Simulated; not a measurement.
**BeBH (triplet): correlated methods under varied settings at scale of all distances = 0.887**

What do other methods and options give for BeBH (triplet) at this geometry, and how long do they take?

Program: an electronic-structure code, Gaussian basis. Level of theory: the settings change from run to run. These are calculated values, not measurements.

27 further runs of the same task are left out: 9 for a known fault of the program, 10 that didn't finish, 8 set aside as unsound or not needed. Runs told in other sessions of the task aren't counted.

## Step 1: The geometry

The geometry derives from a PBE0/def2-TZVP stationary point (not a proven minimum). All distances are scaled together.

3 atoms, charge 0, spin multiplicity 3.

Atoms are counted from 1 here; the program's logs count them from 0.

Bond lengths: B1–Be2 1.608 Å, B1–H3 1.055 Å. Angles: Be2–B1–H3 180.0°.

## Step 2: MP2 on ROHF/STO-3G

in.yaml

```yaml
crystal:
  periodic: [false, false, false]
  atoms:
    - {symbol: B, position_ang: [0.000000, 0.000000, 0.184324]}
    - {symbol: Be, position_ang: [0.000000, 0.000000, -1.423641]}
    - {symbol: H, position_ang: [0.000000, 0.000000, 1.239317]}
basis:
  gaussian: {orbitals: STO-3G, fitting: {mean_field: def2-universal-jkfit}, point_charges: [{charge: 1.00, position_ang: [3.598, -0.513, -0.370]}]}
magnetization: {spin_polarized: false, initial_magnetization: 2}
correlation: {method: mp2, electrons: valence}
accuracy: high
output: {forces: true}
```

Launch:

```bash
$ dft run in.yaml --threads 1 --pin off --events-out ev --progress --plain --max-ram 2393MiB
```

Log:

```text
Functional definition: HF
  name "HF"
  cite "Fock, Z. Phys. 61, 126 (1930) doi:10.1007/BF01340294"
  parent pbe
  exchange = exact_x
  correlation = 0
144 factors; integrals over basis functions are off by at most 3.9e-3 eV
mean field evaluation 1: about -1064.6020 eV, gradient 1.2e1 eV
mean field evaluation 2: about -1066.4998 eV, gradient 5.1e0 eV
mean field evaluation 4: about -1066.7243 eV, gradient 1.2e-1 eV
mean field evaluation 8: about -1066.6427 eV, gradient 4.6e-1 eV
mean field evaluation 16: about -1066.7231 eV, gradient 5.3e-1 eV
mean field evaluation 32: about -1066.7245 eV, gradient 3.1e-2 eV
mean field -1066.72462858 eV, -39.2014070482 hartree, gradient 2.6e-8 eV, S^2 2.000000; 9 other end points of the search recorded, 0 dependent functions left out
mean field evaluation 64: about -1066.6789 eV, gradient 5.8e-1 eV
mean field evaluation 96: about -1066.6497 eV, gradient 2.7e-1 eV
1 core orbitals not correlated: weight in the atoms' cores, before any rotation towards them, 1.000 or more for the frozen orbitals, at most 0.000 for the correlated occupied ones
reference -1066.72462858 eV, -39.2014070482 hartree; 5, 3 occupied and 5, 7 virtual orbitals, 144 factors
second order -0.84832084 eV of doubles, -0.01824584 eV of singles
the calculation of the forces begins
Total energy: -1067.59119526 eV, -39.2332527864 hartree
Atom 0 at     0.000000     0.000000     0.184324 Å, force    -0.093282     0.013300    -1.408336 eV/Å
Atom 1 at     0.000000     0.000000    -1.423641 Å, force     0.177972    -0.025375    -3.706530 eV/Å
Atom 2 at     0.000000     0.000000     1.239317 Å, force    -0.005148     0.000734     5.183658 eV/Å
Dipole moment:    -0.121585     0.017335     0.256885 e Å
```

Wall time 0.21 s (1 thread of Arm Neoverse V1, shared host).

## Step 3: BCCD on ROHF/def2-SVP

in.yaml

```yaml
crystal:
  periodic: [false, false, false]
  atoms:
    - {symbol: B, position_ang: [0.000000, 0.000000, 0.184324]}
    - {symbol: Be, position_ang: [0.000000, 0.000000, -1.423641]}
    - {symbol: H, position_ang: [0.000000, 0.000000, 1.239317]}
basis:
  gaussian: {orbitals: def2-SVP}
magnetization: {spin_polarized: false, initial_magnetization: 2}
correlation: {method: bccd, electrons: valence}
scf: {lower_state_search: off}
output: {forces: true}
```

The command is unchanged.

Log (excerpt; [...] marks lines left out):

```text
Functional definition: HF
  name "HF"
  cite "Fock, Z. Phys. 61, 126 (1930) doi:10.1007/BF01340294"
  parent pbe
[...]
325 factors; integrals over basis functions are off by at most 4.4e-4 eV
[...]
mean field -1080.20973197 eV, -39.6969754573 hartree, gradient 1.9e-6 eV, S^2 2.000000; 1 other end points of the search recorded, 0 dependent functions left out
1 core orbitals not correlated: weight in the atoms' cores, before any rotation towards them, 1.000 or more for the frozen orbitals, at most 0.000 for the correlated occupied ones
reference -1080.20973197 eV, -39.6969754573 hartree; 5, 3 occupied and 22, 24 virtual orbitals, 325 factors
second order -1.95442320 eV of doubles, -0.03258910 eV of singles
cycle   1  -2.41323788 eV  change   -4.3e-1 eV  update   5.2e-2
[...]
cycle  13  -2.59184011 eV  change    2.3e-7 eV  update   3.6e-7
[...]
Total energy: -1082.80157208 eV, -39.7922238246 hartree
Atom 0 at     0.000000     0.000000     0.184324 Å, force    -0.000000    -0.000000    -0.605144 eV/Å
Atom 1 at     0.000000     0.000000    -1.423641 Å, force     0.000000     0.000000    -4.605815 eV/Å
Atom 2 at     0.000000     0.000000     1.239317 Å, force     0.000000    -0.000000     5.210960 eV/Å
Dipole moment:    -0.000000     0.000000     0.308358 e Å
Checks for a lower state left out: starts, cluster_reference, orbital_swaps, neighbouring_geometries, increment
```

Run time: 0.99 s. Hardware: 1 thread of Arm Neoverse V1, shared host.

From the report: correlation -2.5918 eV; largest double amplitude 0.06.

## Step 4: MRCISD+Q(2,3)/cc-pVDZ

Changes to in.yaml since step 3:

```diff
@@ -7,6 +7,6 @@
 basis:
-  gaussian: {orbitals: def2-SVP}
+  gaussian: {orbitals: cc-pVDZ}
 magnetization: {spin_polarized: false, initial_magnetization: 2}
-correlation: {method: bccd, electrons: valence}
+correlation: {method: fic_mrcisd_q, electrons: outside_noble_gas, active_space: {window: {electrons: 2, orbitals: 3}}}
+accuracy: high
 scf: {lower_state_search: off}
-output: {forces: true}
```

Same command.

Log (excerpt; [...] marks lines left out):

```text
Functional definition: HF
  name "HF"
  cite "Fock, Z. Phys. 61, 126 (1930) doi:10.1007/BF01340294"
  parent pbe
[...]
627 factors; integrals over basis functions are off by at most 2.5e-9 eV
[...]
mean field -1080.60916412 eV, -39.7116543180 hartree, gradient 8.9e-8 eV, S^2 2.000000; 0 other end points of the search recorded, 0 dependent functions left out
reference -1080.60916412 eV, -39.7116543180 hartree; 6, 4 occupied and 27, 29 virtual orbitals, 627 factors
state -1081.30636874 eV, -39.7372761156 hartree
contracted CI cycle   1: correlation 0.00000000 eV, 0.0000000000 hartree, residual 1.17e1 eV
contracted CI cycle   2: correlation -2.54262444 eV, -0.0934397248 hartree, residual 1.64e0 eV
contracted CI cycle   3: correlation -2.61776981 eV, -0.0962012663 hartree, residual 5.38e-1 eV
contracted CI cycle   4: correlation -2.62552382 eV, -0.0964862209 hartree, residual 1.68e-1 eV
[...]
contracted CI cycle  10: correlation -2.62629437 eV, -0.0965145379 hartree, residual 2.28e-4 eV
contracted CI cycle  11: correlation -2.62629437 eV, -0.0965145380 hartree, residual 7.66e-5 eV
contracted CI cycle  12: correlation -2.62629437 eV, -0.0965145380 hartree, residual 2.71e-5 eV
contracted CI cycle  13: correlation -2.62629437 eV, -0.0965145380 hartree, residual 1.09e-5 eV
contracted CI cycle  14: correlation -2.62629437 eV, -0.0965145380 hartree, residual 4.09e-6 eV
contracted CI cycle  15: correlation -2.62629437 eV, -0.0965145380 hartree, residual 1.35e-6 eV
contracted CI cycle  16: correlation -2.62629437 eV, -0.0965145380 hartree, residual 4.51e-7 eV
state -1081.30636874 eV, -39.7372761156 hartree; corrected -1084.11042593 eV, -39.8403233163 hartree
WARN: 1 active orbitals are nearly empty or full. The corrections depend on them more than the energy does, and are more stable in an active space without them
Total energy: -1084.11042593 eV, -39.8403233163 hartree
Checks for a lower state left out: stability, starts, cluster_reference, orbital_swaps, neighbouring_geometries, increment
```

Run time: 0.75 s. Hardware: 1 thread of Arm Neoverse V1, shared host.

From the report: 4 determinants; active occupations 1.00, 1.00, 0.00. The report marks this result as in doubt.

## Step 5: BCCD(T)/cc-pVDZ

in.yaml

```yaml
crystal:
  periodic: [false, false, false]
  atoms:
    - {symbol: B, position_ang: [0.000000, 0.000000, 0.184324]}
    - {symbol: Be, position_ang: [0.000000, 0.000000, -1.423641]}
    - {symbol: H, position_ang: [0.000000, 0.000000, 1.239317]}
basis:
  gaussian: {orbitals: cc-pVDZ}
magnetization: {spin_polarized: true, initial_magnetization: 2}
hamiltonian: {xc: {name: PBE}}
correlation: {method: bccd_t, electrons: valence}
accuracy: high
scf: {lower_state_search: off}
```

Launched as before.

Log (excerpt; [...] marks lines left out):

```text
Functional definition: PBE
  name "PBE"
  cite "Perdew, Burke & Ernzerhof, Phys. Rev. Lett. 77, 3865 (1996) doi:10.1103/PhysRevLett.77.3865"
  parent pbe
[...]
627 factors; integrals over basis functions are off by at most 2.5e-9 eV
[...]
mean field -1086.00327378 eV, -39.9098841919 hartree, gradient 3.4e-8 eV, S^2 2.009401; 0 other end points of the search recorded, 0 dependent functions left out
1 core orbitals not correlated: weight in the atoms' cores, before any rotation towards them, 1.000 or more for the frozen orbitals, at most 0.000 for the correlated occupied ones
reference -1080.66018081 eV, -39.7135291470 hartree; 5, 3 occupied and 27, 29 virtual orbitals, 627 factors
second order -2.44338455 eV of doubles, -0.19248376 eV of singles
cycle   1  -3.05045964 eV  change   -4.1e-1 eV  update   5.6e-2
[...]
cycle  49  -3.36325584 eV  change  -1.8e-11 eV  update  3.4e-10
perturbative correction -0.05951952 eV, -0.0021873019 hartree
Total energy: -1084.08295616 eV, -39.8393138212 hartree
Checks for a lower state left out: stability, starts, cluster_reference, orbital_swaps, neighbouring_geometries, increment
```

Run time: 3.2 s. Hardware: 1 thread of Arm Neoverse V1, shared host.

From the report: ⟨S²⟩ of the determinant 2.009 (pure triplet: 2.00); correlation -3.4228 eV; largest double amplitude 0.06.

## Step 6: CCSDT(Q)/6-31G*

in.yaml

```yaml
crystal:
  periodic: [false, false, false]
  atoms:
    - {symbol: B, position_ang: [0.000000, 0.000000, 0.184324]}
    - {symbol: Be, position_ang: [0.000000, 0.000000, -1.423641]}
    - {symbol: H, position_ang: [0.000000, 0.000000, 1.239317]}
basis:
  gaussian: {orbitals: "6-31G*"}
magnetization: {spin_polarized: true, initial_magnetization: 2}
hamiltonian: {xc: {name: PBE0}}
correlation: {method: ccsdt_q, electrons: outside_noble_gas}
scf: {omitted_lower_state_checks: [cluster_reference]}
```

Launched as before.

Log (excerpt; [...] marks lines left out):

```text
Functional definition: PBE0
  name "PBE0"
  cite "Adamo & Barone, J. Chem. Phys. 110, 6158 (1999) doi:10.1063/1.478522"
  cite "Perdew, Burke & Ernzerhof, Phys. Rev. Lett. 77, 3865 (1996) doi:10.1103/PhysRevLett.77.3865"
  parent pbe
[...]
531 factors; integrals over basis functions are off by at most 2.3e-7 eV
[...]
mean field -1086.32655194 eV, -39.9217644453 hartree, gradient 2.5e-6 eV, S^2 2.015062; 9 other end points of the search recorded, 0 dependent functions left out
2 core orbitals not correlated: weight in the atoms' cores, before any rotation towards them, 1.000 or more for the frozen orbitals, at most 0.000 for the correlated occupied ones
reference -1080.77742316 eV, -39.7178377237 hartree; 4, 2 occupied and 26, 28 virtual orbitals, 531 factors
second order -2.16424778 eV of doubles, -0.11207687 eV of singles
cycle   1  -2.61855088 eV  change   -3.4e-1 eV  update   5.8e-2
[...]
cycle  28  -2.97795273 eV  change    1.1e-7 eV  update   6.0e-7
perturbative correction -0.00220152 eV, -0.0000809045 hartree
Total energy: -1083.75757741 eV, -39.8273563724 hartree
Checks for a lower state left out: cluster_reference
```

Run time: 8 s. Hardware: 1 thread of Arm Neoverse V1, shared host.

From the report: ⟨S²⟩ of the determinant 2.015 (pure triplet: 2.00); correlation -2.9802 eV; T1 0.197; largest double amplitude 0.07. The orbitals are Kohn-Sham ones, so correlation energy and T1 don't compare with those on Hartree-Fock orbitals.

## Step 7: CASSCF(6,8)/cc-pVDZ

in.yaml

```yaml
crystal:
  periodic: [false, false, false]
  atoms:
    - {symbol: B, position_ang: [0.000000, 0.000000, 0.184324]}
    - {symbol: Be, position_ang: [0.000000, 0.000000, -1.423641]}
    - {symbol: H, position_ang: [0.000000, 0.000000, 1.239317]}
basis:
  gaussian: {orbitals: cc-pVDZ}
magnetization: {spin_polarized: false, initial_magnetization: 2}
correlation: {active_space: {window: {electrons: 6, orbitals: 8}}}
```

Same command.

Log:

```text
Functional definition: HF
  name "HF"
  cite "Fock, Z. Phys. 61, 126 (1930) doi:10.1007/BF01340294"
  parent pbe
  exchange = exact_x
  correlation = 0
305 factors; integrals over basis functions are off by at most 1.2e-3 eV
mean field evaluation 1: about -1079.3756 eV, gradient 1.1e1 eV
mean field evaluation 2: about -1079.4084 eV, gradient 1.1e1 eV
mean field evaluation 4: about -1080.5208 eV, gradient 2.0e0 eV
mean field evaluation 8: about -1080.6090 eV, gradient 9.4e-2 eV
mean field evaluation 16: about -1080.6172 eV, gradient 7.1e-1 eV
mean field evaluation 32: about -1081.3064 eV, gradient 1.1e-2 eV
mean field evaluation 64: about -1080.6091 eV, gradient 1.1e-6 eV
mean field -1081.30634577 eV, -39.7372752713 hartree, gradient 4.8e-6 eV, S^2 2.000000; 9 other end points of the search recorded, 0 dependent functions left out
reference -1081.30634577 eV, -39.7372752713 hartree; 6, 4 occupied and 27, 29 virtual orbitals, 305 factors
state -1082.51720858 eV, -39.7817736588 hartree
Total energy: -1082.51720858 eV, -39.7817736588 hartree
```

It took 7 s on 1 thread of Arm Neoverse V1, shared host.

From the report: 3,136 determinants; active occupations 1.99, 1.95, 1.00, 1.00, 0.04, 0.01, 0.01, 0.01.

## Step 8: MRCISD+Q(2,7)/cc-pVDZ

Changes to in.yaml since step 7:

```diff
@@ -7,4 +7,5 @@
 basis:
-  gaussian: {orbitals: cc-pVDZ}
+  gaussian: {orbitals: cc-pVDZ, fitting: {mean_field: def2-universal-jkfit}}
 magnetization: {spin_polarized: false, initial_magnetization: 2}
-correlation: {active_space: {window: {electrons: 6, orbitals: 8}}}
+correlation: {method: fic_mrcisd_q, electrons: outside_noble_gas, active_space: {window: {electrons: 2, orbitals: 7}}}
+scf: {lower_state_search: off}
```

Launched as before.

Log (excerpt; [...] marks lines left out):

```text
Functional definition: HF
  name "HF"
  cite "Fock, Z. Phys. 61, 126 (1930) doi:10.1007/BF01340294"
  parent pbe
[...]
144 factors; integrals over basis functions are off by at most 3.1e-1 eV
[...]
mean field -1080.60836064 eV, -39.7116247909 hartree, gradient 1.2e-6 eV, S^2 2.000000; 0 other end points of the search recorded, 0 dependent functions left out
reference -1080.60836064 eV, -39.7116247909 hartree; 6, 4 occupied and 27, 29 virtual orbitals, 144 factors
state -1081.38025474 eV, -39.7399913757 hartree
contracted CI cycle   1: correlation 0.00000000 eV, 0.0000000000 hartree, residual 1.16e1 eV
contracted CI cycle   2: correlation -2.45447984 eV, -0.0902004703 hartree, residual 1.95e0 eV
contracted CI cycle   3: correlation -2.55365315 eV, -0.0938450223 hartree, residual 6.57e-1 eV
contracted CI cycle   4: correlation -2.56607703 eV, -0.0943015914 hartree, residual 2.36e-1 eV
contracted CI cycle   5: correlation -2.56747554 eV, -0.0943529857 hartree, residual 6.96e-2 eV
contracted CI cycle   6: correlation -2.56759778 eV, -0.0943574780 hartree, residual 2.28e-2 eV
contracted CI cycle   7: correlation -2.56761146 eV, -0.0943579809 hartree, residual 8.60e-3 eV
contracted CI cycle   8: correlation -2.56761349 eV, -0.0943580552 hartree, residual 3.39e-3 eV
contracted CI cycle   9: correlation -2.56761379 eV, -0.0943580665 hartree, residual 1.19e-3 eV
state -1081.38025474 eV, -39.7399913757 hartree; corrected -1084.11725528 eV, -39.8405742903 hartree
WARN: 1 active orbitals are nearly empty or full. The corrections depend on them more than the energy does, and are more stable in an active space without them
Total energy: -1084.11725528 eV, -39.8405742903 hartree
Checks for a lower state left out: stability, starts, cluster_reference, orbital_swaps, neighbouring_geometries, increment
```

Run time: 1 s. Hardware: 1 thread of Arm Neoverse V1, shared host.

From the report: 24 determinants; active occupations 1.00, 1.00, 0.00, 0.00, 0.00, 0.00, 0.00. The report marks this result as in doubt.

## Step 9: CASSCF(4,6)/cc-pVDZ

in.yaml

```yaml
crystal:
  periodic: [false, false, false]
  atoms:
    - {symbol: B, position_ang: [0.000000, 0.000000, 0.184324]}
    - {symbol: Be, position_ang: [0.000000, 0.000000, -1.423641]}
    - {symbol: H, position_ang: [0.000000, 0.000000, 1.239317]}
basis:
  gaussian: {orbitals: cc-pVDZ}
magnetization: {spin_polarized: false, initial_magnetization: 2}
correlation: {active_space: {window: {electrons: 4, orbitals: 6}, states: [{multiplicity: 3, weights: [1, 1, 1]}, {multiplicity: 5, weights: [1]}], root: 2}}
output: {forces: true}
```

Same command.

Log (excerpt; [...] marks lines left out):

```text
Functional definition: HF
  name "HF"
  cite "Fock, Z. Phys. 61, 126 (1930) doi:10.1007/BF01340294"
  parent pbe
[...]
567 factors; integrals over basis functions are off by at most 1.6e-7 eV
[...]
mean field -1081.30636873 eV, -39.7372761149 hartree, gradient 1.3e-6 eV, S^2 2.000000; 9 other end points of the search recorded, 0 dependent functions left out
reference -1081.30636873 eV, -39.7372761149 hartree; 6, 4 occupied and 27, 29 virtual orbitals, 567 factors
state -1081.80699756 eV, -39.7556738854 hartree
state -1081.71481281 eV, -39.7522861581 hartree
state -1081.11563376 eV, -39.7302667344 hartree
state -1079.24415960 eV, -39.6614913274 hartree
[...]
Total energy: -1081.11563376 eV, -39.7302667344 hartree
Atom 0 at     0.000000     0.000000     0.184324 Å, force     0.000000     0.000000    -3.059806 eV/Å
Atom 1 at     0.000000     0.000000    -1.423641 Å, force    -0.000000    -0.000000    -1.869004 eV/Å
Atom 2 at     0.000000     0.000000     1.239317 Å, force    -0.000000    -0.000000     4.928810 eV/Å
Dipole moment:     0.000000     0.000000    -0.632030 e Å
```

Run time: 2 s. Hardware: 1 thread of Arm Neoverse V1, shared host.

From the report: 225 determinants; active occupations (of the averaged states) 1.70, 0.77, 0.76, 0.75, 0.02, 0.01.

## Step 10: CCSDT/6-31G*

in.yaml

```yaml
crystal:
  periodic: [false, false, false]
  atoms:
    - {symbol: B, position_ang: [0.000000, 0.000000, 0.184324]}
    - {symbol: Be, position_ang: [0.000000, 0.000000, -1.423641]}
    - {symbol: H, position_ang: [0.000000, 0.000000, 1.239317]}
basis:
  gaussian: {orbitals: "6-31G*", point_charges: [{charge: 0.50, position_ang: [4.425, -0.583, 0.602]}]}
magnetization: {spin_polarized: true, initial_magnetization: 2}
hamiltonian: {xc: {name: B3LYP}}
correlation: {method: ccsdt, electrons: outside_noble_gas}
scf: {lower_state_search: full}
```

The command is unchanged.

Log (excerpt; [...] marks lines left out):

```text
Functional definition: B3LYP
  name "B3LYP"
  cite "Stephens, Devlin, Chabalowski & Frisch, J. Phys. Chem. 98, 11623 (1994) doi:10.1021/j100096a001"
  cite "Becke, Phys. Rev. A 38, 3098 (1988) doi:10.1103/PhysRevA.38.3098"
  cite "Lee, Yang & Parr, Phys. Rev. B 37, 785 (1988) doi:10.1103/PhysRevB.37.785"
  cite "Vosko, Wilk & Nusair, Can. J. Phys. 58, 1200 (1980) doi:10.1139/p80-159"
[...]
531 factors; integrals over basis functions are off by at most 2.3e-7 eV
[...]
mean field -1088.49859717 eV, -40.0015856353 hartree, gradient 2.4e-6 eV, S^2 2.009169; 10 other end points of the search recorded, 0 dependent functions left out
2 core orbitals not correlated: weight in the atoms' cores, before any rotation towards them, 1.000 or more for the frozen orbitals, at most 0.000 for the correlated occupied ones
reference -1080.73699338 eV, -39.7163519568 hartree; 4, 2 occupied and 26, 28 virtual orbitals, 531 factors
second order -2.21377136 eV of doubles, -0.13128703 eV of singles
cycle   1  -2.67749319 eV  change   -3.3e-1 eV  update   5.7e-2
[...]
cycle  49  -3.01420906 eV  change   -1.5e-7 eV  update   2.3e-7
Total energy: -1083.75120244 eV, -39.8271220968 hartree
```

Run time: 15 s. Hardware: 1 thread of Arm Neoverse V1, shared host.

From the report: ⟨S²⟩ of the determinant 2.009 (pure triplet: 2.00); correlation -3.0142 eV; T1 0.303; largest double amplitude 0.07. The orbitals are Kohn-Sham ones, so correlation energy and T1 don't compare with those on Hartree-Fock orbitals.

## Step 11: The runs in one table

Where basis and cores are those of an earlier FCI/cc-pVDZ run (-1084.0958 eV), and the records show the same count of frozen orbitals and kind of state, the miss against it is given; a blank cell means that this couldn't be shown. † marks a result that the program doubts.

```tsv
level	correlated	functions	energy (eV)	from FCI (meV)	time
MP2 on ROHF/STO-3G (beside a point charge)	valence	11	-1067.5912		0.21 s
BCCD on ROHF/def2-SVP	valence	28	-1082.8016		0.99 s
MRCISD+Q(2,3)/cc-pVDZ †	outside noble gas	33	-1084.1104	-14.6	0.75 s
BCCD(T)/cc-pVDZ (on PBE orbitals)	valence	33	-1084.0830		3.2 s
CCSDT(Q)/6-31G* (on PBE0 orbitals)	outside noble gas	32	-1083.7576		8 s
CASSCF(6,8)/cc-pVDZ		33	-1082.5172	1578.6	7 s
MRCISD+Q(2,7)/cc-pVDZ †	outside noble gas	33	-1084.1173	-21.5	1 s
CASSCF(4,6)/cc-pVDZ (excited root 2 of an average)		33	-1081.1156		2 s
CCSDT/6-31G* (beside a point charge, on B3LYP orbitals)	outside noble gas	32	-1083.7512		15 s
```

## Step 12: What came out

```
quantity                                                          value
    runs                                                              9
quickest             MP2 on ROHF/STO-3G (beside a point charge), 0.21 s
 slowest  CCSDT/6-31G* (beside a point charge, on B3LYP orbitals), 15 s
```

In words: Total energies in different bases, with other cores or another treatment of relativity can't be set against each other. CCSDT/6-31G* (beside a point charge, on B3LYP orbitals) took 72 times as long as MP2 on ROHF/STO-3G (beside a point charge); the jobs differ in more than the method. Among the correlated runs with a miss given, it spans -21 to -15 meV. Hartree-Fock, CASSCF and CASCI lack dynamic correlation by design.
